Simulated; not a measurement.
# MoS2: stress in a strained cell

MoS2 is deformed so: zz strain of -2 %. What stress and forces result, by LAPW, PAW and all-electron datasets made for the crystal?

Program: an electronic-structure code. Level of theory: DFT LDA, scalar-relativistic. These are calculated values, not measurements.

## Step 1: The starting structure

The structure is hexagonal, space group P6_3/mmc (No. 194). The conventional cell has a = 3.161 Å, b = 3.161 Å, c = 12.295 Å, α = 90.00°, β = 90.00°, γ = 120.00°. Around Mo (site symmetry -6m2) lie 6 S at 2.37 Å. S (site symmetry 3m) is surrounded by 3 Mo at 2.37 Å.

Coordinates:

```
CELL_PARAMETERS angstrom
3.16100 0.00000 0.00000
-1.58050 2.73751 0.00000
0.00000 0.00000 12.29500
ATOMIC_POSITIONS crystal
Mo 0.33333 0.66667 0.25000
Mo 0.66667 0.33333 0.75000
S 0.33333 0.66667 0.62750
S 0.66667 0.33333 0.12750
S 0.33333 0.66667 0.87250
S 0.66667 0.33333 0.37250
```

Atoms are numbered in the order of the input: Mo1, Mo2, S3, S4, S5, S6.

## Step 2: After the deformation

Space group P6_3/mmc before, P6_3/mmc after.

## Step 3: Full-potential LAPW

File input.yaml:

```yaml
crystal:
  lattice:
    - [3.1610016016, 0.0, 0.0]
    - [-1.5805008008, 2.7375076884, 0.0]
    - [0.0, 0.0, 12.0491]
  atoms:
    - { symbol: Mo, position: [0.3333333333, 0.6666666667, 0.25] }
    - { symbol: Mo, position: [0.6666666667, 0.3333333333, 0.75] }
    - { symbol: S, position: [0.3333333333, 0.6666666667, 0.6275] }
    - { symbol: S, position: [0.6666666667, 0.3333333333, 0.1275] }
    - { symbol: S, position: [0.3333333333, 0.6666666667, 0.8725] }
    - { symbol: S, position: [0.6666666667, 0.3333333333, 0.3725] }
kpoints:
  mp_grid: { grid: [10, 10, 3] }
  band_path:
    path:
      - [0.0, 0.0, 0.0]
      - [0.5, 0.0, 0.0]
      - [0.3333333333, 0.3333333333, 0.0]
      - [0.0, 0.0, 0.0]
      - [0.0, 0.0, 0.5]
      - [0.5, 0.0, 0.5]
      - [0.3333333333, 0.3333333333, 0.5]
      - [0.0, 0.0, 0.5]
      - [0.5, 0.0, 0.5]
    npoints: 5
scf:
  occupations: { method: fermi_dirac, width: 0.03 }
hamiltonian:
  xc: lda
  pseudopotentials: { kind: all_electron, lapw: { basis_error: 0.001 } }
output:
  forces: true
  stress: true
  eigenvalues: true
```

Command:

```bash
$ dft run input.yaml --threads 2 --pin off --max-ram 8192MiB --backend cpu --events-out ev --progress --plain --runs-dir out
```

Standard output (excerpt; [...] marks lines left out):

```text
LAPW: plane waves up to 8.522 Å⁻¹, error target 1.0e-3 eV per atom; small_component_spin mean_spin; S in spheres of 1.046 Å, 14 of its electrons in bands, Dirac shells []; Mo in spheres of 1.301 Å, 30 of its electrons in bands, Dirac shells []
[...]
Pseudopotentials: kind: all_electron
Pseudopotential: Mo, LAPW, valence charge 30, Koelling and Harmon's equation, gaussian nucleus
Pseudopotential: S, LAPW, valence charge 14, Koelling and Harmon's equation, gaussian nucleus
Functional definition: SPW92
[...]
Crystal: 6 atoms, lattice volume = 104.264 Å³
Basis set: ecut = 276.6875243989017 eV, 1095 PW (Γ), exchange–correlation at level 2
Bands: 70, of which v1, the nominal top of the filled ones, is band 58 counted from 1 (57 counted from 0)
Symmetry: 24 space group operations
Space group: P63/mmc (ITA 194), of the structure as read, at distance tolerance 4.7e-5 Å
k-points: 28 of 300
[...]
SCF iter   1: F=—  HF=-263458.925811 eV  |F-HF|=—  |Δ(HF+E_count)|=         —  Δρ=6.48e-2  dr2=5.54e0  ethr=4.78e-3  ⟨swp⟩=2.0  Hψ=13127  notcnv=0
[...]
the basis was enlarged: its passes take 2.4 MiB over the memory plan, 2 of 2 planned eigensolver slots
[...]
SCF iter   8: F=-263456.270306 eV  HF=-263456.270306 eV  |F-HF|=1.98e-9  |Δ(HF+E_count)|=   9.94e-8  Δρ=3.50e-6  dr2=9.01e-9  ethr=9.11e-10  ⟨swp⟩=2.0  Hψ=5488  notcnv=0
[...]
NSCF: frozen V_eff on 41 k-points
SCF converged after 8 iterations
Free energy (F): -263456.270306 eV
[...]
E sigma→0 (E₀):  -263456.270305 eV
Entropy (-TS):   -0.000002 eV (-0.000 meV/atom)
Fermi energy:    13.037184 eV
[...]
--- Forces (eV/Å), atoms counted from 1 ---
  atom   1  Mo     0.00000000    -0.00000000     0.00000000
  atom   2  Mo     0.00000000     0.00000000     0.00000000
  atom   3  S      0.00000000    -0.00000000    -1.41204259
  atom   4  S     -0.00000000     0.00000000    -1.41204259
  atom   5  S      0.00000000    -0.00000000     1.41204259
  atom   6  S      0.00000000     0.00000000     1.41204259
[...]
--- Stress (GPa, compression-positive) ---
        1.135572      -0.000000       0.000000
       -0.000000       1.135572       0.000000
        0.000000       0.000000      12.088912
  P = ⅓ Tr σ = 4.7867 GPa (47.867 kbar)
--- Band table (eV; the first three rows and the last of 28) ---
[...]
```

Run time: 32 s. Hardware: 2 threads of Intel Xeon Platinum 8375C at 2.90GHz (Ice Lake), shared host; peak memory 0.66 GiB.

Read from it: pressure 4.79 GPa; gap 0.39 eV, indirect from Γ to K; largest force 1.412 eV/Å.

## Step 4: PAW with frozen cores

Changes to input.yaml since step 3:

```diff
@@ -14,14 +14,2 @@
   mp_grid: { grid: [10, 10, 3] }
-  band_path:
-    path:
-      - [0.0, 0.0, 0.0]
-      - [0.5, 0.0, 0.0]
-      - [0.3333333333, 0.3333333333, 0.0]
-      - [0.0, 0.0, 0.0]
-      - [0.0, 0.0, 0.5]
-      - [0.5, 0.0, 0.5]
-      - [0.3333333333, 0.3333333333, 0.5]
-      - [0.0, 0.0, 0.5]
-      - [0.5, 0.0, 0.5]
-    npoints: 5
 scf:
@@ -30,3 +18,3 @@
   xc: lda
-  pseudopotentials: { kind: all_electron, lapw: { basis_error: 0.001 } }
+  pseudopotentials: { kind: paw }
 output:
@@ -35 +23,6 @@
   eigenvalues: true
+  efg: { contact_densities: true }
+  write_density: true
+  write_potential: true
+  elf: true
+  volumetric_format: npy
```

Command:

```bash
$ dft run input.yaml --threads 2 --pin off --max-ram 8192MiB --backend cpu --events-out ev --progress --plain --runs-dir out
```

Standard output:

```text
Mo: output.efg is read without spin–orbit coupling, which moves field gradients at and beside such atoms by some per cent and up to a factor of two; PAW files take it under magnetization.noncollinear and magnetization.spin_orbit
Engine: dft
Pseudopotentials: kind: paw
Pseudopotential: Mo, paw, valence charge 14, recommended cutoff 420 eV (normal)
Pseudopotential: S, paw, valence charge 6, recommended cutoff 420 eV (normal)
[... 1 set-up line as earlier in the session ...]
  exchange = slater_x
  correlation = pw_c
Crystal: 6 atoms, lattice volume = 104.264 Å³
Basis set: ecut = 420 eV, 2033 PW (Γ)
Bands: 32, of which v1, the nominal top of the filled ones, is band 26 counted from 1 (25 counted from 0)
[... 2 set-up lines as earlier in the session ...]
k-points: 28 of 300
Non-local potential: Mo, projectors of the file, l = 0: 3, l = 1: 2, l = 2: 2, l = 3: 1
Non-local potential: S, projectors of the file, l = 0: 2, l = 1: 2, l = 2: 2
PAW form: soft (Blöchl's): semilocal exchange-correlation on the pseudo side does not see the compensation charge
PAW frozen core: Mo, regenerated for the run's functional, and the local potential with it (the file was generated under x = pbe(κ = 0.804, μ = 0.2195149727645171), c = pbe(β = 0.06672455060314922))
PAW frozen core: S, regenerated for the run's functional, and the local potential with it (the file was generated under x = pbe(κ = 0.804, μ = 0.2195149727645171), c = pbe(β = 0.06672455060314922))
PAW one-centre angular grid: Mo, 590 points (default); XC on 64 Gauss nodes
PAW one-centre angular grid: S, 110 points (default); XC on 64 Gauss nodes
Initial density: superposition of atomic densities (neutral atoms: chi_scale 0, normalization atom), corrected by the library's trained network
Initial wavefunctions: pseudopotential atomic-orbital guess
Functional: x = slater, c = lda
SCF iter   1: F=—  HF=-13169.573186 eV  |F-HF|=—  |Δ(HF+E_count)|=         —  Δρ=7.88e-3  dr2=3.15e-2  ethr=1.77e-3  ⟨swp⟩=7.0  Hψ=3985  notcnv=0
preconditioner: auto → Resta (q_TF=auto, 2.430 Å⁻¹)  ε∞=8.4  [insulator: Δε(μ)=0.541 eV  Ē_g=8.024 eV  σ=0.030 eV  W_gap=1.00  n_scr=26 (ndim 8)  ℏωp=21.8 eV  f_vac=0.020  D(μ)=0.00/eV (n_scr^D=0)  ε∞_Penn≈8.4]
SCF iter   2: F=—  HF=-13169.572670 eV  |F-HF|=—  |Δ(HF+E_count)|=   5.17e-4  Δρ=4.26e-3  dr2=6.78e-3  ethr=6.05e-5  ⟨swp⟩=2.1  Hψ=1698  notcnv=0  defer=35
SCF iter   3: F=—  HF=-13169.572855 eV  |F-HF|=—  |Δ(HF+E_count)|=   1.85e-4  Δρ=1.81e-3  dr2=1.81e-3  ethr=1.30e-5  ⟨swp⟩=1.5  Hψ=933  notcnv=0  defer=35
SCF iter   4: F=—  HF=-13169.572797 eV  |F-HF|=—  |Δ(HF+E_count)|=   5.78e-5  Δρ=2.04e-4  dr2=1.26e-4  ethr=3.49e-6  ⟨swp⟩=2.7  Hψ=1338  notcnv=0  defer=35
SCF iter   5: F=—  HF=-13169.572790 eV  |F-HF|=—  |Δ(HF+E_count)|=   6.48e-6  Δρ=5.24e-5  dr2=3.55e-6  ethr=2.43e-7  ⟨swp⟩=2.0  Hψ=1225  notcnv=0  defer=35
SCF iter   6: F=—  HF=-13169.572791 eV  |F-HF|=—  |Δ(HF+E_count)|=   3.63e-7  Δρ=1.45e-5  dr2=2.72e-7  ethr=6.82e-9  ⟨swp⟩=2.0  Hψ=1292  notcnv=0  defer=35
SCF iter   7: F=-13169.572791 eV  HF=-13169.572791 eV  |F-HF|=1.61e-9  |Δ(HF+E_count)|=   8.16e-8  Δρ=2.79e-6  dr2=9.07e-9  ethr=1.92e-10  ⟨swp⟩=12.1  Hψ=6058  notcnv=0
SCF 1 converged in 7 iterations: F = -13169.572791 eV  dr2 = 9.07e-9
SCF converged after 7 iterations
Free energy (F): -13169.572791 eV
Harris-Foulkes:  -13169.572791 eV  (|F-HF|=1.61e-9)
Internal energy: -13169.572789 eV  (E = F + TS)
E sigma→0 (E₀):  -13169.572790 eV
Entropy (-TS):   -0.000002 eV (-0.000 meV/atom)
Fermi energy:    11.677206 eV
--- Per-component energies (eV) ---
  E_band       = -307.699199
  E_kinetic    = 1324.645054
  E_local      = -4012.139916  (includes V_loc(G=0)·N_el)
  E_nonlocal   = 413.400326
  E_hartree    = 1549.420729
  E_xc         = -755.403758
  E_vxc        = -815.433650  (∫ρ·V_xc dr)
  E_paw        = -8454.304154  (= ΣΔE_a)
  E_vpaw       = -317.014950  (= ΣTr[D̂ρ^β])
  E_aug_tail   = 0.000035  (compensation charges beyond the density's cutoff)
  E_ewald      = -3236.749527
  E_core_change = 1.558423  (= ΣΔE_core)
  E_smearing   = -0.000002  (= −TS)
  E_closure    = 0.000000  (closes the sum)
  Σ components = -13169.572791   (vs F -13169.572791, Δ=0.00e0)
--- Forces (eV/Å), atoms counted from 1 ---
  atom   1  Mo    -0.00000000    -0.00000000     0.00000000
  atom   2  Mo     0.00000000     0.00000000     0.00000000
  atom   3  S      0.00000000     0.00000000    -1.40645782
  atom   4  S      0.00000000    -0.00000000    -1.40645782
  atom   5  S      0.00000000     0.00000000     1.40645782
  atom   6  S      0.00000000    -0.00000000     1.40645782
  max |Σ_I F_I| component: 2.31e-17 eV/Å
--- Stress (GPa, compression-positive) ---
        1.071678       0.000000       0.000000
       -0.000000       1.071678       0.000000
        0.000000       0.000000      12.029364
  P = ⅓ Tr σ = 4.7242 GPa (47.242 kbar)
--- PAW observables at the nuclei: V_zz in 10²¹ V/m², potentials from the cell's mean, atoms counted from 1 ---
  atom   1  Mo V_zz =   -10.176104   η = 0.0000   by run symmetry: allowed
            electrostatic potential = -6352.004073 V   contact ρ = 592714.751511 e/Å³
  atom   2  Mo V_zz =   -10.176104   η = 0.0000   by run symmetry: allowed
            electrostatic potential = -6352.004073 V   contact ρ = 592714.751511 e/Å³
  atom   3  S  V_zz =    -6.724707   η = 0.0000   by run symmetry: allowed
            electrostatic potential = -1637.388634 V   contact ρ = 19607.118033 e/Å³
  atom   4  S  V_zz =    -6.724707   η = 0.0000   by run symmetry: allowed
            electrostatic potential = -1637.388634 V   contact ρ = 19607.118033 e/Å³
  atom   5  S  V_zz =    -6.724707   η = 0.0000   by run symmetry: allowed
            electrostatic potential = -1637.388634 V   contact ρ = 19607.118033 e/Å³
  atom   6  S  V_zz =    -6.724707   η = 0.0000   by run symmetry: allowed
            electrostatic potential = -1637.388634 V   contact ρ = 19607.118033 e/Å³
--- Band table (eV; the first three rows and the last of 28) ---
  k-point 0: bands = ["-50.2581", "-50.2581", "-24.5068", "-24.5066", "-24.2873", "-24.2873", "-24.2873", "-24.2873", "-4.1448", "-3.9127", "-2.5730", "-2.1375", "3.9104", "4.9314", "7.2464", "7.2464", "7.2569", "7.2569", "7.7780", "8.5119", "8.5119", "8.5537", "8.5537", "10.1661", "10.1779", "11.4428", "13.2335", "13.2335", "13.2460", "13.2460", "13.6520", "13.6520"]
  k-point 1: bands = ["-50.2581", "-50.2581", "-24.5067", "-24.5067", "-24.2873", "-24.2873", "-24.2873", "-24.2873", "-4.0954", "-3.9812", "-2.4564", "-2.2406", "4.1227", "4.6179", "7.2490", "7.2490", "7.2542", "7.2542", "8.2450", "8.5224", "8.5224", "8.5432", "8.5432", "9.2033", "10.9055", "11.3171", "13.2342", "13.2342", "13.2400", "13.2400", "13.6989", "13.6989"]
  k-point 2: bands = ["-50.2540", "-50.2540", "-24.4983", "-24.4981", "-24.3298", "-24.3298", "-24.2968", "-24.2968", "-3.9867", "-3.7564", "-2.5134", "-2.0987", "4.0749", "5.0844", "6.9467", "6.9671", "7.3017", "7.4115", "7.4286", "8.0716", "8.2745", "8.3220", "8.8837", "10.1647", "10.2920", "11.0733", "13.0625", "13.1427", "13.3374", "13.4447", "13.4995", "13.5621"]
  k-point 27: bands = ["-50.2097", "-50.2097", "-24.6329", "-24.6329", "-24.5314", "-24.5314", "-24.4073", "-24.4073", "-1.8446", "-1.8231", "-1.6331", "-1.6107", "4.6042", "4.6756", "5.2267", "5.3199", "6.2898", "6.3476", "6.5936", "6.6918", "7.4094", "7.5867", "8.4748", "8.6493", "10.0610", "10.1330", "12.0127", "12.0281", "13.4381", "13.8263", "14.1153", "14.1338"]
```

Wall time 4.1 s (2 threads of Intel Xeon Platinum 8375C at 2.90GHz (Ice Lake), shared host); peak memory 0.48 GiB.

Result: pressure 4.72 GPa; gap on the k mesh 0.56 eV; largest force 1.406 eV/Å; Vzz Mo1 -10.18 (η = 0.00), S3 -6.72 (η = 0.00) (10²¹ V/m²).

Density in a lattice plane of the grid's cell (edges 3.16 and 12.05 Å, at 0.333 of the third edge), which holds Mo and S.

Ten even steps from '0' (0.04 e/Å³) to '9' (6.51 e/Å³):
```
000000
000000
000000
000252
000796
000252
000000
000000
000000
000000
000000
000111
000101
000010
010000
000010
000101
000111
000000
000000
```
Columns run along the first of these edges and rows up along the second, over one cell in 6 and 20 even steps from the bottom left corner. Atoms in the plane (fractional): Mo at (0.67, 0.75), S at (0.67, 0.13), S at (0.67, 0.37).

ELF in the same plane.

Ten even steps from ' ' (0.02) to '@' (0.95):
```
==**==      
####**::..::
####**::::::
::++::++##==
::::::##--##
::++::++##++
####**::..::
####**::..::
--**==      
      ..--..
--  ==@@@@@@
##..**%%==%%
##..**##..##
::..::**##**
::==::..::..
::..::**##**
##..**##..##
##..**%%++%%
==  ==@@@@@@
      ..--..
```
Columns run along the first of these edges and rows up along the second, over one cell in 6 and 20 even steps from the bottom left corner. Atoms in the plane (fractional): Mo at (0.67, 0.75), S at (0.67, 0.13), S at (0.67, 0.37).

Both are smooth fields of the valence electrons: close to the nuclei they are not physical.

Outside the cores ELF peaks at 0.96 beside S, off the lines to its neighbours, 0.9 Å from S; 0.86 on the S–Mo line, 0.8 Å from S.

(Continued in part 2 of 2.)
